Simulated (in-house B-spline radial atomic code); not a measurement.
**Cm¹⁷⁺: excited configurations**

Aim: the energies of several excited configurations of Cm¹⁷⁺ above a reference configuration, each from its own self-consistent run.

Program: in-house B-spline radial atomic code version 1. Level of theory: Dirac-Hartree-Fock, average of configuration, Fermi nucleus, basis-set limit. These are calculated values, not measurements, unless marked.

**1. The atom as given**

```
element       : curium (Z = 96)
charge        : +17
electrons     : 79
configuration : [Xe] 4f14 5d10 6s1
Hamiltonian   : Dirac-Coulomb
nucleus       : Fermi, rms radius 5.815 fm
```

Outer shells as boxes (Hund's rule):

[Xe] 4f14 5d10 6s1
```
[Xe] core
4f [↑↓][↑↓][↑↓][↑↓][↑↓][↑↓][↑↓]
5d [↑↓][↑↓][↑↓][↑↓][↑↓]
6s [↑ ]
```

The boxes draw the filling by Hund's rule, which heavy ions in jj coupling don't follow; these runs average over all states of the configuration.

Input settings:

```ini
Z = 96
electrons = 79.0
configuration = [Xe] 4f14 5d10 6s1
hamiltonian = dirac
method = hf
spin_polarised = False
nucleus = fermi
rms_radius = 5.815319278795736
mass_number = 247
atomic_mass = 247.070352678
speed_of_light = 137.035999084
```

From the earlier run of the reference: total energy -31242.505882 hartree. Levels, eight at most:

```
orbital  occupation  energy (eV)  <r> (bohr)
  4f5/2           6      -843.61      0.3229
  4f7/2           8      -828.91      0.3280
  5s1/2           2      -726.29      0.6099
  5p1/2           2      -649.12      0.6281
  5p3/2           4      -570.80      0.6948
  5d3/2           4      -451.15      0.7456
  5d5/2           6      -438.49      0.7670
  6s1/2           1      -332.72       1.140
```

**2. Configuration [Kr] 4d10 4f14 5s2 5p5 5d10 6s1 8s1**

Settings: those of step 1 with these lines changed.

```diff
@@ -2,3 +2,3 @@
 electrons = 79.0
-configuration = [Xe] 4f14 5d10 6s1
+configuration = [Kr] 4d10 4f14 5s2 5p5 5d10 6s1 8s1
 hamiltonian = dirac
```

The program writes no log. Results of the run, from its result record (rounded, main fields):

```text
status: converged
iterations: 12
energy [hartree]: {"total": -31225.6379034, "kinetic": 39112.4661829, "nuclear": -80360.8591328, "coulomb": 10511.2486988, "exact_exchange": -488.49365235}
breit [hartree]: {"gaunt": 49.08403, "retardation": -5.147045, "frequency_dependence": -1.235038}
qed [hartree]: {"self_energy": 40.86885, "uehling": -10.90178, "wichmann_kroll": 0.60811}
recoil [hartree]: 0.03869041
total_with_corrections [hartree]: -31152.3220925
orbitals [hartree, bohr; first row names the columns]:
  - ["name", "occ", "eps", "<r>"]
  - ["1s1/2", 2.0, -4761.5288, 0.012807]
  - ["2s1/2", 2.0, -922.04956, 0.052882]
  - ["2p1/2", 2.0, -889.97017, 0.042607]
  - ["2p3/2", 4.0, -715.61633, 0.05336]
  - ["3s1/2", 2.0, -249.14728, 0.13782]
  - ["3p1/2", 2.0, -234.53007, 0.12926]
  - ["3p3/2", 4.0, -193.50737, 0.14846]
  - ["3d3/2", 4.0, -170.75158, 0.12786]
  - ["3d5/2", 6.0, -162.69594, 0.13347]
  - ["4s1/2", 2.0, -76.465719, 0.29805]
  - ["4p1/2", 2.0, -69.737366, 0.29601]
  - ["4p3/2", 4.0, -58.636539, 0.33202]
  - ["4d3/2", 4.0, -48.002123, 0.32643]
  - ["4d5/2", 6.0, -45.975398, 0.33707]
  - ["4f5/2", 6.0, -31.926592, 0.32231]
  - ["4f7/2", 8.0, -31.38551, 0.32742]
  - ["5s1/2", 2.0, -27.373057, 0.60696]
  - ["5p1/2", 1.6667, -24.609451, 0.62449]
  - ["5p3/2", 3.3333, -21.699123, 0.68964]
  - ["5d3/2", 4.0, -17.236728, 0.73874]
  - ["5d5/2", 6.0, -16.75851, 0.75934]
  - ["6s1/2", 1.0, -12.555158, 1.119]
  - ["8s1/2", 1.0, -5.1520458, 2.7283]
sum_r [bohr^k]: {"-1": 837.2988, "1": 29.17962, "2": 23.59068}
energy_minus_base [hartree]: 16.867979
energy_minus_base_with_corrections [hartree]: 16.8388995
```

It took 2.3 s on 1 thread, shared host.

energy_minus_base is the energy less that of the reference run.

**3. Configuration [Xe] 4f14 5d10 8p1**

Settings: those of step 2 with these lines changed.

```diff
@@ -2,3 +2,3 @@
 electrons = 79.0
-configuration = [Kr] 4d10 4f14 5s2 5p5 5d10 6s1 8s1
+configuration = [Xe] 4f14 5d10 8p1
 hamiltonian = dirac
```

Results of the run:

```text
status: converged
iterations: 9
energy [hartree]: {"total": -31234.8248768, "kinetic": 39120.9760091, "nuclear": -80408.6976787, "coulomb": 10543.9768858, "exact_exchange": -491.08009309}
breit [hartree]: {"gaunt": 49.11152, "retardation": -5.151602, "frequency_dependence": -1.23748}
qed [hartree]: {"self_energy": 40.85509, "uehling": -10.89698, "wichmann_kroll": 0.6078745}
recoil [hartree]: 0.03866818
total_with_corrections [hartree]: -31161.4977779
orbitals [hartree, bohr; first row names the columns]:
  - ["name", "occ", "eps", "<r>"]
  - ["1s1/2", 2.0, -4760.989, 0.012807]
  - ["2s1/2", 2.0, -921.5509, 0.052883]
  - ["2p1/2", 2.0, -889.47282, 0.042607]
  - ["2p3/2", 4.0, -715.12718, 0.05336]
  - ["3s1/2", 2.0, -248.68654, 0.13783]
  - ["3p1/2", 2.0, -234.07815, 0.12926]
  - ["3p3/2", 4.0, -193.05932, 0.14846]
  - ["3d3/2", 4.0, -170.29364, 0.12787]
  - ["3d5/2", 6.0, -162.2394, 0.13348]
  - ["4s1/2", 2.0, -76.042448, 0.29815]
  - ["4p1/2", 2.0, -69.328701, 0.29583]
  - ["4p3/2", 4.0, -58.234301, 0.33174]
  - ["4d3/2", 4.0, -47.590216, 0.32668]
  - ["4d5/2", 6.0, -45.564837, 0.33733]
  - ["5s1/2", 2.0, -27.149204, 0.60954]
  - ["5p1/2", 2.0, -24.326812, 0.62714]
  - ["5p3/2", 4.0, -21.436677, 0.69272]
  - ["4f5/2", 6.0, -31.5124, 0.32275]
  - ["4f7/2", 8.0, -30.971607, 0.32787]
  - ["5d3/2", 4.0, -17.032265, 0.74267]
  - ["5d5/2", 6.0, -16.56259, 0.76369]
  - ["8p1/2", 0.33333, -4.6909762, 2.8548]
  - ["8p3/2", 0.66667, -4.4590255, 3.0044]
sum_r [bohr^k]: {"-1": 837.797, "1": 29.02707, "2": 24.27862}
energy_minus_base [hartree]: 7.68100558
energy_minus_base_with_corrections [hartree]: 7.66321408
```

It took 1.8 s on 1 thread, shared host.

**4. Configuration [Xe] 4f14 5d9 6s1 8g1**

Settings: those of step 3 with these lines changed.

```diff
@@ -2,3 +2,3 @@
 electrons = 79.0
-configuration = [Xe] 4f14 5d10 8p1
+configuration = [Xe] 4f14 5d9 6s1 8g1
 hamiltonian = dirac
```

Results of the run:

```text
status: converged
iterations: 9
energy [hartree]: {"total": -31229.0154562, "kinetic": 39118.7038057, "nuclear": -80368.2362399, "coulomb": 10509.7305743, "exact_exchange": -489.213596212}
breit [hartree]: {"gaunt": 49.10919, "retardation": -5.150639, "frequency_dependence": -1.237128}
qed [hartree]: {"self_energy": 40.87114, "uehling": -10.90149, "wichmann_kroll": 0.60811}
recoil [hartree]: 0.03866979
total_with_corrections [hartree]: -31155.6776015
orbitals [hartree, bohr; first row names the columns]:
  - ["name", "occ", "eps", "<r>"]
  - ["1s1/2", 2.0, -4761.4702, 0.012807]
  - ["2s1/2", 2.0, -922.05285, 0.052883]
  - ["2p1/2", 2.0, -889.96841, 0.042607]
  - ["2p3/2", 4.0, -715.62304, 0.05336]
  - ["3s1/2", 2.0, -249.16212, 0.13782]
  - ["3p1/2", 2.0, -234.54995, 0.12926]
  - ["3p3/2", 4.0, -193.52542, 0.14844]
  - ["3d3/2", 4.0, -170.76393, 0.12787]
  - ["3d5/2", 6.0, -162.70805, 0.13347]
  - ["4s1/2", 2.0, -76.483434, 0.29805]
  - ["4p1/2", 2.0, -69.75988, 0.29578]
  - ["4p3/2", 4.0, -58.660802, 0.33166]
  - ["4d3/2", 4.0, -48.010943, 0.32694]
  - ["4d5/2", 6.0, -45.984006, 0.33762]
  - ["5s1/2", 2.0, -27.503918, 0.60755]
  - ["5p1/2", 2.0, -24.642439, 0.62519]
  - ["5p3/2", 4.0, -21.727887, 0.69077]
  - ["4f5/2", 6.0, -31.939229, 0.32244]
  - ["4f7/2", 8.0, -31.39768, 0.32755]
  - ["5d3/2", 3.6, -17.344306, 0.73882]
  - ["5d5/2", 5.4, -16.870471, 0.75952]
  - ["6s1/2", 1.0, -12.789204, 1.124]
  - ["8g7/2", 0.44444, -2.766363, 4.2835]
  - ["8g9/2", 0.55556, -2.7649216, 4.2867]
sum_r [bohr^k]: {"-1": 837.3757, "1": 30.67203, "2": 36.19384}
energy_minus_base [hartree]: 13.4904262
energy_minus_base_with_corrections [hartree]: 13.4833904
```

It took 2.5 s on 1 thread, shared host.

**5. Run with [Xe] 4f13 5d10 6s1 10f1**

Settings: those of step 4 with these lines changed.

```diff
@@ -2,3 +2,3 @@
 electrons = 79.0
-configuration = [Xe] 4f14 5d9 6s1 8g1
+configuration = [Xe] 4f13 5d10 6s1 10f1
 hamiltonian = dirac
```

Results of the run:

```text
status: converged
iterations: 9
energy [hartree]: {"total": -31214.1861606, "kinetic": 39107.0802584, "nuclear": -80277.6035569, "coulomb": 10443.2057889, "exact_exchange": -486.868650965}
breit [hartree]: {"gaunt": 49.12475, "retardation": -5.154319, "frequency_dependence": -1.237981}
qed [hartree]: {"self_energy": 40.87766, "uehling": -10.90255, "wichmann_kroll": 0.6081693}
recoil [hartree]: 0.03868929
total_with_corrections [hartree]: -31140.8317463
orbitals [hartree, bohr; first row names the columns]:
  - ["name", "occ", "eps", "<r>"]
  - ["1s1/2", 2.0, -4762.4353, 0.012807]
  - ["2s1/2", 2.0, -923.10277, 0.052886]
  - ["2p1/2", 2.0, -890.9967, 0.04261]
  - ["2p3/2", 4.0, -716.67629, 0.053364]
  - ["3s1/2", 2.0, -250.32475, 0.13781]
  - ["3p1/2", 2.0, -235.70382, 0.12925]
  - ["3p3/2", 4.0, -194.67802, 0.14842]
  - ["3d3/2", 4.0, -171.90589, 0.12784]
  - ["3d5/2", 6.0, -163.85315, 0.13343]
  - ["4s1/2", 2.0, -77.412813, 0.29734]
  - ["4p1/2", 2.0, -70.684213, 0.29497]
  - ["4p3/2", 4.0, -59.504767, 0.33052]
  - ["4d3/2", 4.0, -48.847352, 0.32506]
  - ["4d5/2", 6.0, -46.799773, 0.33555]
  - ["5s1/2", 2.0, -27.952305, 0.60363]
  - ["5p1/2", 2.0, -25.087191, 0.62066]
  - ["5p3/2", 4.0, -22.114972, 0.68538]
  - ["4f5/2", 5.5714, -32.853266, 0.3197]
  - ["4f7/2", 7.4286, -32.303608, 0.32468]
  - ["5d3/2", 4.0, -17.654991, 0.73187]
  - ["5d5/2", 6.0, -17.166924, 0.75246]
  - ["6s1/2", 1.0, -12.962891, 1.1168]
  - ["10f5/2", 0.42857, -2.0323649, 6.3327]
  - ["10f7/2", 0.57143, -2.0265493, 6.3516]
sum_r [bohr^k]: {"-1": 836.4316, "1": 32.97586, "2": 60.58967}
energy_minus_base [hartree]: 28.3197218
energy_minus_base_with_corrections [hartree]: 28.3292457
```

Run time: 3.6 s. Hardware: 1 thread, shared host.

**6. [Xe] 4f14 5d9 6s1 7d1**

Settings: those of step 5 with these lines changed.

```diff
@@ -2,3 +2,3 @@
 electrons = 79.0
-configuration = [Xe] 4f13 5d10 6s1 10f1
+configuration = [Xe] 4f14 5d9 6s1 7d1
 hamiltonian = dirac
```

Results of the run:

```text
status: converged
iterations: 9
energy [hartree]: {"total": -31231.8867714, "kinetic": 39121.6079026, "nuclear": -80390.3706238, "coulomb": 10526.1469577, "exact_exchange": -489.271007809}
breit [hartree]: {"gaunt": 49.1119, "retardation": -5.151105, "frequency_dependence": -1.237119}
qed [hartree]: {"self_energy": 40.87097, "uehling": -10.90143, "wichmann_kroll": 0.6081067}
recoil [hartree]: 0.03867411
total_with_corrections [hartree]: -31158.5467679
orbitals [hartree, bohr; first row names the columns]:
  - ["name", "occ", "eps", "<r>"]
  - ["1s1/2", 2.0, -4761.2387, 0.012807]
  - ["2s1/2", 2.0, -921.82343, 0.052883]
  - ["2p1/2", 2.0, -889.73823, 0.042607]
  - ["2p3/2", 4.0, -715.39388, 0.05336]
  - ["3s1/2", 2.0, -248.94248, 0.13782]
  - ["3p1/2", 2.0, -234.32947, 0.12926]
  - ["3p3/2", 4.0, -193.30681, 0.14845]
  - ["3d3/2", 4.0, -170.54345, 0.12787]
  - ["3d5/2", 6.0, -162.48815, 0.13347]
  - ["4s1/2", 2.0, -76.27556, 0.29806]
  - ["4p1/2", 2.0, -69.551968, 0.2958]
  - ["4p3/2", 4.0, -58.45448, 0.33168]
  - ["4d3/2", 4.0, -47.804678, 0.32697]
  - ["4d5/2", 6.0, -45.77823, 0.33765]
  - ["5s1/2", 2.0, -27.307598, 0.60762]
  - ["5p1/2", 2.0, -24.44667, 0.62527]
  - ["5p3/2", 4.0, -21.533048, 0.69091]
  - ["4f5/2", 6.0, -31.731577, 0.32249]
  - ["4f7/2", 8.0, -31.190264, 0.3276]
  - ["5d3/2", 3.6, -17.150819, 0.73904]
  - ["5d5/2", 5.4, -16.677445, 0.75978]
  - ["6s1/2", 1.0, -12.609035, 1.125]
  - ["7d3/2", 0.4, -5.683582, 2.2568]
  - ["7d5/2", 0.6, -5.6063264, 2.2894]
sum_r [bohr^k]: {"-1": 837.6062, "1": 28.66841, "2": 21.02687}
energy_minus_base [hartree]: 10.619111
energy_minus_base_with_corrections [hartree]: 10.614224
```

Run time: 2 s. Hardware: 1 thread, shared host.

**7. The excitation energies**

| net move | configuration | energy above the reference (eV) | with Breit, QED, recoil (eV) | largest <r> (bohr) |
| --- | --- | --- | --- | --- |
| 6s → 8p | [Xe] 4f14 5d10 8p1 | 209.01 | 208.53 | 3.00 |
| 5d → 7d | [Xe] 4f14 5d9 6s1 7d1 | 288.96 | 288.83 | 2.29 |
| 5d → 8g | [Xe] 4f14 5d9 6s1 8g1 | 367.09 | 366.90 | 4.29 |
| 5p → 8s | [Kr] 4d10 4f14 5s2 5p5 5d10 6s1 8s1 | 459.00 | 458.21 | 2.73 |
| 4f → 10f | [Xe] 4f13 5d10 6s1 10f1 | 770.62 | 770.88 | 6.35 |

Quantum defects of the promoted electron, δ = n − ζ/√(−2ε) with ζ = 18 and ε its orbital energy in hartree:

| promotion | δ |
| --- | --- |
| 6s → 8p | 2.024 |
| 5d → 7d | 1.639 |
| 5d → 8g | 0.346 |
| 5p → 8s | 2.393 |
| 4f → 10f | 1.065 |

At the bottom stands 6s → 8p (209.01 eV), at the top 4f → 10f (770.62 eV). 3 of them lie more than 2 % above the ionisation threshold that Koopmans' theorem gives (332.72 eV), where such states can decay by emitting an electron. Two partly filled shells share a symmetry and can mix in the average, which may lower the energy, for: 5d → 7d; 5p → 8s; 4f → 10f. These are averages over configurations, without correlation, not spectroscopic levels.
